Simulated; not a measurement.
# GeH₂O (singlet): one geometry, many settings at a displaced geometry (v2)

What do other methods and options give for GeH₂O (singlet) at this geometry, and how long do they take?

Computed with an electronic-structure code, Gaussian basis. Level: the settings change from run to run.

23 further runs of the same task are left out: 9 for a known fault of the program, 6 that didn't finish, 8 set aside as unsound or not needed.

## (1) The geometry

The geometry is a PBE0/def2-TZVP stationary point (not a proven minimum) with its atoms shifted at random (size 0.100 Å). No spin-orbit coupling is included. The filled d shell of Ge may be among the frozen orbitals whatever the setting's name suggests; the logs give the count.

4 atoms, charge 0, spin multiplicity 1.

Atoms are counted from 1 here; the program's logs count them from 0.

Bond lengths: Ge1–O2 1.788 Å, Ge1–H3 1.578 Å, O2–H4 1.048 Å. Angles: O2–Ge1–H3 92.0°, Ge1–O2–H4 107.3°.

## (2) HF/STO-3G

The input, in.yaml:

```yaml
crystal:
  periodic: [false, false, false]
  atoms:
    - {symbol: Ge, position_ang: [0.030136, -0.045382, 0.333881]}
    - {symbol: O, position_ang: [-0.134738, 0.159844, -1.434293]}
    - {symbol: H, position_ang: [-0.058117, 1.511495, 0.577708]}
    - {symbol: H, position_ang: [0.024991, -0.778150, -1.872692]}
basis:
  gaussian: {orbitals: STO-3G, point_charges: [{charge: 1.00, position_ang: [4.701, -0.264, -0.338]}]}
magnetization: {spin_polarized: true, initial_magnetization: 0}
hamiltonian: {xc: hf}
accuracy: high
output: {forces: true, orbitals: {seedname: orbitals}}
```

On the command line:

```
dft run in.yaml --threads 1 --pin off --events-out ev --progress --plain --max-ram 2393MiB
```

Log:

```text
Functional definition: HF
  name "HF"
  cite "Fock, Z. Phys. 61, 126 (1930) doi:10.1007/BF01340294"
  parent pbe
  exchange = exact_x
  correlation = 0
352 factors; integrals over basis functions are off by at most 4.3e-9 eV
mean field evaluation 1: about -57868.9572 eV, gradient 1.4e1 eV
mean field evaluation 2: about -57869.0098 eV, gradient 1.4e1 eV
mean field evaluation 4: about -57870.4784 eV, gradient 1.0e0 eV
mean field evaluation 8: about -57870.4914 eV, gradient 1.4e-2 eV
mean field evaluation 16: about -57870.2812 eV, gradient 1.4e0 eV
mean field evaluation 32: about -57870.0444 eV, gradient 7.4e0 eV
mean field -57870.49139128 eV, -2126.7013326015 hartree, gradient 7.9e-8 eV, S^2 0.000000; 0 other end points of the search recorded, 0 dependent functions left out
the calculation of the forces begins
reference -57870.49139128 eV, -2126.7013326015 hartree; 21, 21 occupied and 4, 4 virtual orbitals, 352 factors
Total energy: -57870.49139128 eV, -2126.7013326015 hartree
Atom 0 at     0.030136    -0.045382     0.333881 Å, force    -0.280445     2.143414    -2.115876 eV/Å
Atom 1 at    -0.134738     0.159844    -1.434293 Å, force     0.974084    -3.121817     1.187620 eV/Å
Atom 2 at    -0.058117     1.511495     0.577708 Å, force    -0.028568    -1.877862    -0.350123 eV/Å
Atom 3 at     0.024991    -0.778150    -1.872692 Å, force    -0.722048     2.854912     1.278990 eV/Å
Dipole moment:    -0.054864    -0.185612     0.038314 e Å
```

It took 0.36 s on 1 thread of Arm Neoverse V2, shared host.

From the report: ⟨S²⟩ of the determinant 0.000 (pure singlet: 0.00).

## (3) MP2 on RHF/cc-pVDZ

The input, in.yaml:

```yaml
crystal:
  periodic: [false, false, false]
  atoms:
    - {symbol: Ge, position_ang: [0.030136, -0.045382, 0.333881]}
    - {symbol: O, position_ang: [-0.134738, 0.159844, -1.434293]}
    - {symbol: H, position_ang: [-0.058117, 1.511495, 0.577708]}
    - {symbol: H, position_ang: [0.024991, -0.778150, -1.872692]}
basis:
  gaussian: {orbitals: cc-pVDZ, fitting: {mean_field: def2-universal-jkfit}, point_charges: [{charge: 0.50, position_ang: [2.987, -0.710, -0.088]}]}
magnetization: {spin_polarized: false}
correlation: {method: mp2, electrons: outside_noble_gas}
```

Same command.

Log:

```text
Functional definition: HF
  name "HF"
  cite "Fock, Z. Phys. 61, 126 (1930) doi:10.1007/BF01340294"
  parent pbe
  exchange = exact_x
  correlation = 0
379 factors; integrals over basis functions are off by at most 4.1e-1 eV
mean field evaluation 1: about -58538.6817 eV, gradient 3.3e1 eV
mean field evaluation 2: about -58539.6272 eV, gradient 2.7e1 eV
mean field evaluation 4: about -58540.9480 eV, gradient 4.0e-1 eV
mean field -58540.94937506 eV, -2151.3402090528 hartree, gradient 1.5e-6 eV, S^2 0.000000; 0 other end points of the search recorded, 0 dependent functions left out; unrestricted orbitals would lower it
mean field evaluation 8: about -58540.8932 eV, gradient 8.6e-1 eV
15 core orbitals not correlated: weight in the atoms' cores, before any rotation towards them, 0.995 or more for the frozen orbitals, at most 0.007 for the correlated occupied ones
reference -58540.94937506 eV, -2151.3402090528 hartree; 6, 6 occupied and 30, 30 virtual orbitals, 379 factors
second order -7.61696226 eV of doubles, -0.00000000 eV of singles
Total energy: -58548.56633732 eV, -2151.6201272528 hartree
```

Wall time 0.27 s (1 thread of Arm Neoverse V2, shared host).

## (4) HF/cc-pVDZ

The input, in.yaml:

```yaml
crystal:
  periodic: [false, false, false]
  atoms:
    - {symbol: Ge, position_ang: [0.030136, -0.045382, 0.333881]}
    - {symbol: O, position_ang: [-0.134738, 0.159844, -1.434293]}
    - {symbol: H, position_ang: [-0.058117, 1.511495, 0.577708]}
    - {symbol: H, position_ang: [0.024991, -0.778150, -1.872692]}
basis:
  gaussian: {orbitals: cc-pVDZ}
magnetization: {spin_polarized: false}
hamiltonian: {xc: hf}
output: {orbitals: {seedname: orbitals}}
```

Launched as before.

Log:

```text
Functional definition: HF
  name "HF"
  cite "Fock, Z. Phys. 61, 126 (1930) doi:10.1007/BF01340294"
  parent pbe
  exchange = exact_x
  correlation = 0
543 factors; integrals over basis functions are off by at most 1.4e-3 eV
mean field evaluation 1: about -58538.7420 eV, gradient 3.3e1 eV
mean field evaluation 2: about -58538.7589 eV, gradient 3.3e1 eV
mean field evaluation 4: about -58541.0497 eV, gradient 1.9e0 eV
mean field evaluation 8: about -58541.0714 eV, gradient 1.1e-1 eV
mean field -58541.07156826 eV, -2151.3446995701 hartree, gradient 1.1e-5 eV, S^2 0.000000; 0 other end points of the search recorded, 0 dependent functions left out
reference -58541.07156826 eV, -2151.3446995701 hartree; 21, 21 occupied and 30, 30 virtual orbitals, 543 factors
Total energy: -58541.07156826 eV, -2151.3446995701 hartree
```

Wall time 0.42 s (1 thread of Arm Neoverse V2, shared host).

## (5) NEVPT2(14,7)/STO-3G

in.yaml, as its differences from that of step 4:

```diff
@@ -8,5 +8,3 @@
 basis:
-  gaussian: {orbitals: cc-pVDZ}
-magnetization: {spin_polarized: false}
-hamiltonian: {xc: hf}
-output: {orbitals: {seedname: orbitals}}
+  gaussian: {orbitals: STO-3G}
+correlation: {method: sc_nevpt2, electrons: valence, active_space: {window: {electrons: 14, orbitals: 7}}}
```

Same command.

Log:

```text
Functional definition: HF
  name "HF"
  cite "Fock, Z. Phys. 61, 126 (1930) doi:10.1007/BF01340294"
  parent pbe
  exchange = exact_x
  correlation = 0
277 factors; integrals over basis functions are off by at most 3.0e-5 eV
mean field evaluation 1: about -57869.0636 eV, gradient 2.0e1 eV
mean field evaluation 2: about -57869.0952 eV, gradient 2.0e1 eV
mean field evaluation 4: about -57870.5935 eV, gradient 1.5e0 eV
mean field evaluation 8: about -57870.6060 eV, gradient 1.9e-2 eV
mean field -57870.60603678 eV, -2126.7055457459 hartree, gradient 7.6e-7 eV, S^2 0.000000; 0 other end points of the search recorded, 0 dependent functions left out
reference -57870.60603678 eV, -2126.7055457459 hartree; 21, 21 occupied and 4, 4 virtual orbitals, 277 factors
state -57870.60603678 eV, -2126.7055457459 hartree
state -57870.60603678 eV, -2126.7055457459 hartree; corrected -57872.44561095 eV, -2126.7731488498 hartree
WARN: 7 active orbitals are nearly empty or full. The corrections depend on them more than the energy does, and are more stable in an active space without them
Total energy: -57872.44561095 eV, -2126.7731488498 hartree
```

Wall time 0.57 s (1 thread of Arm Neoverse V2, shared host).

From the report: 1 determinant; active occupations 2.00, 2.00, 2.00, 2.00, 2.00, 2.00, 2.00. The report marks this result as in doubt.

## (6) HF/def2-SVP

in.yaml, as its differences from that of step 5:

```diff
@@ -8,3 +8,5 @@
 basis:
-  gaussian: {orbitals: STO-3G}
-correlation: {method: sc_nevpt2, electrons: valence, active_space: {window: {electrons: 14, orbitals: 7}}}
+  gaussian: {orbitals: def2-SVP}
+magnetization: {spin_polarized: false}
+hamiltonian: {xc: hf}
+output: {forces: true, orbitals: {seedname: orbitals}}
```

Same command.

Log:

```text
Functional definition: HF
  name "HF"
  cite "Fock, Z. Phys. 61, 126 (1930) doi:10.1007/BF01340294"
  parent pbe
  exchange = exact_x
  correlation = 0
546 factors; integrals over basis functions are off by at most 1.4e-3 eV
mean field evaluation 1: about -58530.6545 eV, gradient 3.3e1 eV
mean field evaluation 2: about -58530.6560 eV, gradient 3.3e1 eV
mean field evaluation 4: about -58532.9758 eV, gradient 2.0e0 eV
mean field evaluation 8: about -58532.9959 eV, gradient 2.7e-4 eV
mean field -58532.99586176 eV, -2151.0479228301 hartree, gradient 2.3e-5 eV, S^2 0.000000; 0 other end points of the search recorded, 0 dependent functions left out
the calculation of the forces begins
reference -58532.99586176 eV, -2151.0479228301 hartree; 21, 21 occupied and 35, 35 virtual orbitals, 546 factors
Total energy: -58532.99586176 eV, -2151.0479228301 hartree
Atom 0 at     0.030136    -0.045382     0.333881 Å, force    -0.031087     0.378622    -0.348867 eV/Å
Atom 1 at    -0.134738     0.159844    -1.434293 Å, force     0.899431    -4.413295    -1.391460 eV/Å
Atom 2 at    -0.058117     1.511495     0.577708 Å, force    -0.050282     0.013571     0.216080 eV/Å
Atom 3 at     0.024991    -0.778150    -1.872692 Å, force    -0.818062     4.021102     1.524247 eV/Å
Dipole moment:     0.068471    -0.312313     0.100242 e Å
```

Wall time 0.48 s (1 thread of Arm Neoverse V2, shared host).

## (7) HF/6-31G*

in.yaml, as its differences from that of step 6:

```diff
@@ -8,5 +8,5 @@
 basis:
-  gaussian: {orbitals: def2-SVP}
+  gaussian: {orbitals: "6-31G*"}
 magnetization: {spin_polarized: false}
-hamiltonian: {xc: hf}
-output: {forces: true, orbitals: {seedname: orbitals}}
+hamiltonian: {xc: hf, pseudopotentials: {relativity: scalar}}
+output: {orbitals: {seedname: orbitals}}
```

The command is unchanged.

Log:

```text
Functional definition: HF
  name "HF"
  cite "Fock, Z. Phys. 61, 126 (1930) doi:10.1007/BF01340294"
  parent pbe
  exchange = exact_x
  correlation = 0
498 factors; integrals over basis functions are off by at most 6.6e-4 eV
mean field evaluation 1: about -59006.3741 eV, gradient 3.4e1 eV
mean field evaluation 2: about -59006.3885 eV, gradient 3.4e1 eV
mean field evaluation 4: about -59008.6619 eV, gradient 2.2e0 eV
mean field evaluation 8: about -59008.6829 eV, gradient 2.6e-1 eV
mean field -59008.68322844 eV, -2168.5291111233 hartree, gradient 1.7e-5 eV, S^2 0.000000; 0 other end points of the search recorded, 0 dependent functions left out
reference -59008.68322844 eV, -2168.5291111233 hartree; 21, 21 occupied and 33, 33 virtual orbitals, 498 factors
Total energy: -59008.68322844 eV, -2168.5291111233 hartree
Relativity: scalar
```

Wall time 0.39 s (1 thread of Arm Neoverse V2, shared host).

## (8) CCSD/cc-pVDZ

in.yaml, as its differences from that of step 7:

```diff
@@ -8,5 +8,5 @@
 basis:
-  gaussian: {orbitals: "6-31G*"}
+  gaussian: {orbitals: cc-pVDZ}
 magnetization: {spin_polarized: false}
-hamiltonian: {xc: hf, pseudopotentials: {relativity: scalar}}
-output: {orbitals: {seedname: orbitals}}
+hamiltonian: {xc: {name: B3LYP}}
+correlation: {method: ccsd, electrons: valence}
```

The command is unchanged.

Log:

```text
Functional definition: B3LYP
  name "B3LYP"
  cite "Stephens, Devlin, Chabalowski & Frisch, J. Phys. Chem. 98, 11623 (1994) doi:10.1021/j100096a001"
  cite "Becke, Phys. Rev. A 38, 3098 (1988) doi:10.1103/PhysRevA.38.3098"
  cite "Lee, Yang & Parr, Phys. Rev. B 37, 785 (1988) doi:10.1103/PhysRevB.37.785"
  cite "Vosko, Wilk & Nusair, Can. J. Phys. 58, 1200 (1980) doi:10.1139/p80-159"
  parameter a0 = 0.2
  parameter ax = 0.72
  parameter ac = 0.81
  exchange = (1 - a0 - ax)*slater_x + ax*b88_x + a0*exact_x
  correlation = (1 - ac)*vwn_rpa_c + ac*lyp_c
543 factors; integrals over basis functions are off by at most 1.4e-3 eV
mean field evaluation 1: about -58592.9882 eV, gradient 5.1e1 eV
mean field evaluation 2: about -58593.0190 eV, gradient 5.1e1 eV
mean field evaluation 4: about -58597.5419 eV, gradient 1.0e1 eV
mean field evaluation 8: about -58597.9222 eV, gradient 5.7e-1 eV
mean field evaluation 16: about -58597.9233 eV, gradient 2.8e-5 eV
mean field -58597.92326264 eV, -2153.4339608030 hartree, gradient 1.6e-6 eV, S^2 0.000000; 0 other end points of the search recorded, 0 dependent functions left out
10 core orbitals not correlated: weight in the atoms' cores, before any rotation towards them, 1.000 or more for the frozen orbitals, at most 0.000 for the correlated occupied ones
reference -58540.47623037 eV, -2151.3228213061 hartree; 11, 11 occupied and 30, 30 virtual orbitals, 543 factors
second order -8.65817906 eV of doubles, -0.45355664 eV of singles
cycle   1  -8.64992159 eV  change    4.5e-1 eV  update   1.2e-1
cycle   2  -8.98910442 eV  change   -3.4e-1 eV  update   5.9e-2
cycle   3  -9.11638433 eV  change   -1.3e-1 eV  update   1.4e-2
cycle   4  -9.11427017 eV  change    2.1e-3 eV  update   3.8e-3
cycle   5  -9.11538903 eV  change   -1.1e-3 eV  update   1.3e-3
cycle   6  -9.11538713 eV  change    1.9e-6 eV  update   3.3e-4
cycle   7  -9.11517973 eV  change    2.1e-4 eV  update   1.3e-4
cycle   8  -9.11519652 eV  change   -1.7e-5 eV  update   4.6e-5
cycle   9  -9.11521052 eV  change   -1.4e-5 eV  update   1.9e-5
Total energy: -58549.59144089 eV, -2151.6577991141 hartree
```

Wall time 1.8 s (1 thread of Arm Neoverse V2, shared host).

From the report: correlation -9.1152 eV; T1 0.013; largest double amplitude 0.07. The orbitals are Kohn-Sham ones, so correlation energy and T1 don't compare with those on Hartree-Fock orbitals.

## (9) CCSD on UHF/cc-pVDZ

in.yaml, as its differences from that of step 8:

```diff
@@ -9,4 +9,3 @@
   gaussian: {orbitals: cc-pVDZ}
-magnetization: {spin_polarized: false}
-hamiltonian: {xc: {name: B3LYP}}
-correlation: {method: ccsd, electrons: valence}
+magnetization: {spin_polarized: true, initial_magnetization: 0}
+correlation: {method: ccsd, electrons: outside_noble_gas}
```

The command is unchanged.

Log:

```text
Functional definition: HF
  name "HF"
  cite "Fock, Z. Phys. 61, 126 (1930) doi:10.1007/BF01340294"
  parent pbe
  exchange = exact_x
  correlation = 0
543 factors; integrals over basis functions are off by at most 1.4e-3 eV
mean field evaluation 1: about -58538.7420 eV, gradient 2.3e1 eV
mean field evaluation 2: about -58538.7589 eV, gradient 2.3e1 eV
mean field evaluation 4: about -58541.0497 eV, gradient 1.4e0 eV
mean field evaluation 8: about -58541.0716 eV, gradient 1.4e-3 eV
mean field evaluation 16: about -58541.0714 eV, gradient 7.9e-2 eV
mean field evaluation 32: about -58541.0702 eV, gradient 5.3e-2 eV
mean field evaluation 64: about -58538.7320 eV, gradient 3.0e-2 eV
mean field -58541.07156826 eV, -2151.3446995701 hartree, gradient 4.7e-6 eV, S^2 0.000000; 3 other end points of the search recorded, 0 dependent functions left out
determinant -58541.07156826 eV, -2151.3446995701 hartree, with singles and doubles -58549.20163113 eV, -2151.6434738697 hartree
determinant -58538.73206958 eV, -2151.2587245795 hartree, with singles and doubles -58546.57027715 eV, -2151.5467733947 hartree
15 core orbitals not correlated: weight in the atoms' cores, before any rotation towards them, 0.995 or more for the frozen orbitals, at most 0.007 for the correlated occupied ones
reference -58541.07156826 eV, -2151.3446995701 hartree; 6, 6 occupied and 30, 30 virtual orbitals, 543 factors
second order -7.57043365 eV of doubles, -0.00000000 eV of singles
cycle   1  -8.12982905 eV  change    2.3e-4 eV  update   1.0e-3
cycle   2  -8.13009426 eV  change   -2.7e-4 eV  update   6.0e-4
cycle   3  -8.12967456 eV  change    4.2e-4 eV  update   3.5e-4
cycle   4  -8.12983156 eV  change   -1.6e-4 eV  update   8.0e-5
cycle   5  -8.12991622 eV  change   -8.5e-5 eV  update   4.3e-5
cycle   6  -8.12996449 eV  change   -4.8e-5 eV  update   1.7e-5
cycle   7  -8.12995847 eV  change    6.0e-6 eV  update   8.8e-6
cycle   8  -8.12994762 eV  change    1.1e-5 eV  update   3.7e-6
Total energy: -58549.20151588 eV, -2151.6434696345 hartree
```

It took 2.1 s on 1 thread of Arm Neoverse V2, shared host.

From the report: ⟨S²⟩ of the determinant 0.000 (pure singlet: 0.00); correlation -8.1299 eV; T1 0.022; largest double amplitude 0.07.

## (10) CCSD(T) on RHF/cc-pVDZ

in.yaml, as its differences from that of step 9:

```diff
@@ -9,3 +9,5 @@
   gaussian: {orbitals: cc-pVDZ}
-magnetization: {spin_polarized: true, initial_magnetization: 0}
-correlation: {method: ccsd, electrons: outside_noble_gas}
+magnetization: {spin_polarized: false}
+correlation: {method: ccsd_t, electrons: outside_noble_gas}
+accuracy: high
+output: {forces: true}
```

The command is unchanged.

Log:

```text
Functional definition: HF
  name "HF"
  cite "Fock, Z. Phys. 61, 126 (1930) doi:10.1007/BF01340294"
  parent pbe
  exchange = exact_x
  correlation = 0
1058 factors; integrals over basis functions are off by at most 4.5e-9 eV
mean field evaluation 1: about -58538.7371 eV, gradient 3.3e1 eV
mean field evaluation 2: about -58538.7594 eV, gradient 3.3e1 eV
mean field evaluation 4: about -58541.0492 eV, gradient 1.9e0 eV
mean field evaluation 8: about -58541.0717 eV, gradient 1.1e-1 eV
mean field evaluation 16: about -58539.7514 eV, gradient 2.7e1 eV
mean field -58541.07180466 eV, -2151.3447082575 hartree, gradient 2.4e-8 eV, S^2 0.000000; 0 other end points of the search recorded, 0 dependent functions left out
15 core orbitals not correlated: weight in the atoms' cores, before any rotation towards them, 0.995 or more for the frozen orbitals, at most 0.007 for the correlated occupied ones
reference -58541.07180466 eV, -2151.3447082575 hartree; 6, 6 occupied and 30, 30 virtual orbitals, 1058 factors
second order -7.57046649 eV of doubles, -0.00000000 eV of singles
cycle   1  -7.74986785 eV  change   -1.8e-1 eV  update   9.7e-2
cycle   2  -8.02935402 eV  change   -2.8e-1 eV  update   3.4e-2
cycle   3  -8.13882610 eV  change   -1.1e-1 eV  update   2.3e-2
cycle   4  -8.13042361 eV  change    8.4e-3 eV  update   6.5e-3
cycle   5  -8.12982861 eV  change    6.0e-4 eV  update   2.9e-3
cycle   6  -8.13043350 eV  change   -6.0e-4 eV  update   1.0e-3
cycle   7  -8.12987931 eV  change    5.5e-4 eV  update   4.0e-4
cycle   8  -8.12989637 eV  change   -1.7e-5 eV  update   1.3e-4
cycle   9  -8.12995492 eV  change   -5.9e-5 eV  update   5.4e-5
cycle  10  -8.12993512 eV  change    2.0e-5 eV  update   2.5e-5
cycle  11  -8.12995132 eV  change   -1.6e-5 eV  update   1.4e-5
cycle  12  -8.12995087 eV  change    4.5e-7 eV  update   5.8e-6
cycle  13  -8.12995165 eV  change   -7.8e-7 eV  update   2.8e-6
cycle  14  -8.12995225 eV  change   -6.0e-7 eV  update   8.9e-7
cycle  15  -8.12995165 eV  change    6.0e-7 eV  update   3.0e-7
cycle  16  -8.12995151 eV  change    1.4e-7 eV  update   1.2e-7
cycle  17  -8.12995155 eV  change   -4.0e-8 eV  update   5.4e-8
cycle  18  -8.12995156 eV  change   -6.6e-9 eV  update   3.1e-8
cycle  19  -8.12995137 eV  change    1.9e-7 eV  update   1.1e-7
cycle  20  -8.12995143 eV  change   -6.7e-8 eV  update   3.4e-8
cycle  21  -8.12995143 eV  change    1.9e-9 eV  update   1.5e-8
cycle  22  -8.12995144 eV  change   -6.2e-9 eV  update   4.6e-9
cycle  23  -8.12995144 eV  change   -2.2e-9 eV  update   1.8e-9
cycle  24  -8.12995144 eV  change   2.4e-10 eV  update  8.2e-10
perturbative correction -0.21593598 eV, -0.0079355010 hartree
the calculation of the forces begins
Total energy: -58549.41769208 eV, -2151.6514139632 hartree
Atom 0 at     0.030136    -0.045382     0.333881 Å, force     0.140969    -0.313041     0.712393 eV/Å
Atom 1 at    -0.134738     0.159844    -1.434293 Å, force     0.549537    -2.689565    -2.047443 eV/Å
Atom 2 at    -0.058117     1.511495     0.577708 Å, force    -0.095085     0.324178     0.141063 eV/Å
Atom 3 at     0.024991    -0.778150    -1.872692 Å, force    -0.595421     2.678428     1.193987 eV/Å
Dipole moment:     0.055573    -0.306928     0.003023 e Å
```

Run time: 4.1 s. Hardware: 1 thread of Arm Neoverse V2, shared host.

From the report: correlation -8.3459 eV; T1 0.022; largest double amplitude 0.07.

## (11) The runs in one table

Where basis and cores are those of an earlier RCCSDT(Q)/cc-pVDZ run (-58549.4640 eV), and the state is the same kind, the miss against it is given. † marks a result that the program doubts.

| level | correlated | functions | energy (eV) | from RCCSDT(Q) (meV) | time |
| --- | --- | --- | --- | --- | --- |
| HF/STO-3G (beside a point charge) |  | 25 | -57870.4914 |  | 0.36 s |
| MP2 on RHF/cc-pVDZ (beside a point charge) | outside noble gas | 51 | -58548.5663 |  | 0.27 s |
| HF/cc-pVDZ |  | 51 | -58541.0716 | 8392.4 | 0.42 s |
| NEVPT2(14,7)/STO-3G † | valence | 25 | -57872.4456 |  | 0.57 s |
| HF/def2-SVP |  | 56 | -58532.9959 |  | 0.48 s |
| HF/6-31G* (relativity set) |  | 54 | -59008.6832 |  | 0.39 s |
| CCSD/cc-pVDZ (on B3LYP orbitals) | valence | 51 | -58549.5914 |  | 1.8 s |
| CCSD on UHF/cc-pVDZ | outside noble gas | 51 | -58549.2015 | 262.5 | 2.1 s |
| CCSD(T) on RHF/cc-pVDZ | outside noble gas | 51 | -58549.4177 | 46.3 | 4.1 s |

## (12) Results

```
quantity                                               value
    runs                                                   9
quickest  MP2 on RHF/cc-pVDZ (beside a point charge), 0.27 s
 slowest                       CCSD(T) on RHF/cc-pVDZ, 4.1 s
```

**Reading.** Total energies in different bases, with other cores or another treatment of relativity can't be set against each other. CCSD(T) on RHF/cc-pVDZ took 15 times as long as MP2 on RHF/cc-pVDZ (beside a point charge); the jobs differ in more than the method. Among the correlated runs with a miss given, it spans +46 to +262 meV. Hartree-Fock, CASSCF and CASCI lack dynamic correlation by design.
